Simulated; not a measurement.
# CH6S2Si: trial inputs and their diagnosis

Aim: try 3 inputs for CH6S2Si as typed, read how each ends, and find what has to change.

Method: the settings change from run to run; program: unnamed code, Gaussian basis.

### Step 1. The geometry

The structure was relaxed beforehand with PBE0-D4 in a triple-zeta def2 set.

SMILES `CS[SiH2]S`, 10 atoms, charge 0, spin multiplicity 1.

Atoms are counted from 1 here; the program's logs count them from 0.

Bond lengths: C1–S2 1.815 Å, C1–H5 1.090 Å, C1–H6 1.089 Å, C1–H7 1.090 Å, S2–Si3 2.118 Å, Si3–S4 2.138 Å, Si3–H8 1.485 Å, Si3–H9 1.482 Å, S4–H10 1.344 Å. Angles: S2–C1–H5 110.6°, S2–C1–H6 106.8°, S2–C1–H7 110.9°, H5–C1–H6 109.3°, H5–C1–H7 110.1°, H6–C1–H7 109.1°, C1–S2–Si3 99.9°, S2–Si3–S4 113.7°, S2–Si3–H8 112.2°, S2–Si3–H9 104.7°, S4–Si3–H8 102.8°, S4–Si3–H9 112.3°, H8–Si3–H9 111.3°, Si3–S4–H10 94.4°.

Geometry (Å):

```
C    -1.17146    1.13012   -0.53444
S    -0.32444    0.93252    1.05913
Si    0.50154   -1.00032    0.79718
S     1.79712   -1.15894   -0.89593
H    -0.47549    0.98340   -1.35990
H    -1.55330    2.14996   -0.56327
H    -2.00541    0.43402   -0.62065
H    -0.53788   -2.02161    0.51250
H     1.20328   -1.28646    2.07121
H     2.64925   -0.21389   -0.46293
```

### Step 2. Input 1

The input, in.yaml:

```yaml
crystal:
  periodic: [false, false, false]
  atoms:
    - {symbol: C, position_ang: [-1.171459, 1.130123, -0.534440]}
    - {symbol: S, position_ang: [-0.324444, 0.932522, 1.059125]}
    - {symbol: Si, position_ang: [0.501542, -1.000323, 0.797178]}
    - {symbol: S, position_ang: [1.797115, -1.158942, -0.895927]}
    - {symbol: H, position_ang: [-0.475494, 0.983400, -1.359901]}
    - {symbol: H, position_ang: [-1.553303, 2.149960, -0.563267]}
    - {symbol: H, position_ang: [-2.005408, 0.434020, -0.620648]}
    - {symbol: H, position_ang: [-0.537876, -2.021605, 0.512502]}
    - {symbol: H, position_ang: [1.203280, -1.286465, 2.071206]}
    - {symbol: H, position_ang: [2.649245, -0.213892, -0.462927]}
basis:
  gaussian: {orbitals: ANO-RCC-VTZP}
magnetization: {spin_polarized: true, initial_magnetization: 1}
hamiltonian: {xc: {name: B3LYP5}}
```

Started as:

```
$ dft run in.yaml --threads 2 --pin off --events-out ev --progress --plain --max-ram 4352MiB
```

Log:

```text
Error: a molecule whose nuclei and cores have a total charge of 58 cannot have a net charge of 0 together with 1 unpaired electrons
```

It took 0.05 s on 2 threads of AMD EPYC 7B13, shared host.

Diagnosis: The program refused the input. The number of unpaired electrons doesn't fit the electron count. Cure: make charge and initial_magnetization agree: an even electron count takes an even number of unpaired electrons.

### Step 3. Input 2

The input, in.yaml:

```yaml
crystal:
  periodic: [false, false, false]
  atoms:
    - {symbol: C, position_ang: [-1.171459, 1.130123, -0.534440]}
    - {symbol: S, position_ang: [-0.324444, 0.932522, 1.059125]}
    - {symbol: Si, position_ang: [0.501542, -1.000323, 0.797178]}
    - {symbol: S, position_ang: [1.797115, -1.158942, -0.895927]}
    - {symbol: H, position_ang: [-0.475494, 0.983400, -1.359901]}
    - {symbol: H, position_ang: [-1.553303, 2.149960, -0.563267]}
    - {symbol: D, position_ang: [-2.005408, 0.434020, -0.620648]}
    - {symbol: H, position_ang: [-0.537876, -2.021605, 0.512502]}
    - {symbol: H, position_ang: [1.203280, -1.286465, 2.071206]}
    - {symbol: H, position_ang: [2.649245, -0.213892, -0.462927]}
basis:
  gaussian: {orbitals: ANO-RCC-VTZP}
hamiltonian: {xc: {name: wB97}}
output: {forces: true}
```

Same command.

Log:

```text
Error: YAML parse error: error: line 10 column 16: `D` is not an element symbol (H … Og, case-exact)
  --> <input>:10:16
   |
 8 |     - {symbol: H, position_ang: [-0.475494, 0.983400, -1.359901]}
 9 |     - {symbol: H, position_ang: [-1.553303, 2.149960, -0.563267]}
10 |     - {symbol: D, position_ang: [-2.005408, 0.434020, -0.620648]}
   |                ^ `D` is not an element symbol (H … Og, case-exact)
11 |     - {symbol: H, position_ang: [-0.537876, -2.021605, 0.512502]}
12 |     - {symbol: H, position_ang: [1.203280, -1.286465, 2.071206]}
   |
```

Run time: 0.05 s. Hardware: 2 threads of AMD EPYC 7B13, shared host.

What is wrong: The program refused the input. An element symbol is wrong. Cure: correct the symbol.

### Step 4. Input 3

The input, in.yaml:

```yaml
crystal:
  periodic: [false, false, false]
  atoms:
    - {symbol: C, position_ang: [-1.311544, 1.191737, -0.523872]}
    - {symbol: S, position_ang: [-0.306543, 1.017145, 1.052376]}
    - {symbol: Si, position_ang: [0.483881, -0.994128, 0.654385]}
    - {symbol: S, position_ang: [1.930488, -1.084073, -0.780963]}
    - {symbol: H, position_ang: [-0.630726, 1.177627, -1.283135]}
    - {symbol: H, position_ang: [-1.567692, 2.083897, -0.510171]}
    - {symbol: H, position_ang: [-1.968209, 0.502830, -0.650374]}
    - {symbol: H, position_ang: [-0.602361, -1.902920, 0.566770]}
    - {symbol: H, position_ang: [1.181819, -1.343132, 2.003024]}
    - {symbol: H, position_ang: [2.593714, -0.409264, -0.540285]}
basis:
  gaussian: {orbitals: ANO-RCC-VTZP, point_charges: [{charge: -1.00, position_ang: [5.662, -0.696, -0.382]}]}
total_charge: 1
magnetization: {spin_polarized: true, initial_magnetization: 1}
hamiltonian: {xc: {name: B97}}
scf: {lower_state_search: light}
relax: {f_tol: 0.0001, max_steps: 1}
output: {forces: true}
```

Launched as before.

Log:

```text
Functional definition: B97
  name "B97"
  cite "Becke, J. Chem. Phys. 107, 8554 (1997) doi:10.1063/1.475007"
  parameter cx = 0.1943
  parameter cx0 = 0.8094
  parameter cx1 = 0.5073
  parameter cx2 = 0.7481
  parameter css0 = 0.1737
  parameter css1 = 2.3487
  parameter css2 = -2.4868
  parameter cos0 = 0.9454
  parameter cos1 = 0.7471
  parameter cos2 = -4.5961
  exchange = spin_sum(e_x_unif_s*poly(b97_u_x, cx0, cx1, cx2)) + cx*exact_x
  correlation = spin_sum(e_c_pw_same_spin*poly(b97_u_same, css0, css1, css2))
      + integral(e_c_pw_opposite_spin*poly(b97_u_opposite, cos0, cos1, cos2))
1613 factors; their error is unknown
mean field evaluation 1: about -30736.2536 eV, gradient 4.8e1 eV
mean field evaluation 2: about -30717.5030 eV, gradient 6.5e1 eV
mean field evaluation 4: about -30745.2420 eV, gradient 1.7e1 eV
mean field evaluation 8: about -30747.5279 eV, gradient 1.6e0 eV
mean field evaluation 16: about -30747.7112 eV, gradient 2.8e-2 eV
mean field evaluation 32: about -30747.4010 eV, gradient 4.3e-1 eV
mean field -30747.71123775 eV, -1129.9575464400 hartree, gradient 5.1e-5 eV, S^2 0.757999; 3 other end points of the search recorded, 0 dependent functions left out
the calculation of the forces begins
reference -30747.71127358 eV, -1129.9575477569 hartree; 29, 28 occupied and 187, 188 virtual orbitals, 1613 factors
relax step   1: F+E_penalty+E_count = -30747.71123775 eV  Δ(F+E_penalty+E_count) = +0.000e0 eV  max|allowed force component| = 1.917e1 eV/Å  Δτ_max = 0.0000 Å  (104 SCF iters, accepted)
Error: geometry relaxation did not converge after 1 steps: max|allowed force component| = 1.92e1 eV/Å (threshold 1.0e-4). Raise `relax.max_steps` over both its present limit and 1, loosen `relax.f_tol`, or start from a geometry closer to equilibrium. Where this run's directory can be resumed (`checkpoint.write`), a resume goes on for up to `relax.max_steps` more
```

Run time: 51 s. Hardware: 2 threads of AMD EPYC 7B13, shared host; peak memory 1.1 GiB.

What is wrong: The run did not converge. The relaxation is allowed too few steps for its threshold. The start was also shaken off the relaxed geometry, so there is far to go. It also asks for charge 1 and multiplicity 2, another species or state than the molecule above. Cure: raise relax.max_steps, and remove the point charge, and set charge and spin to those of the species named.

### Step 5. How the tries ended

```csv
input,level,ended,cause,time
1,B3LYP5/ANO-RCC-VTZP,refused,the number of unpaired electrons doesn't fit the electron count,0.05 s
2,wB97/ANO-RCC-VTZP,refused,an element symbol is wrong,0.05 s
3,B97/ANO-RCC-VTZP,not converged,the relaxation is allowed too few steps for its threshold,51 s
```

**Reading.** 2 refused, 1 not converged. A refusal costs next to no computing time.
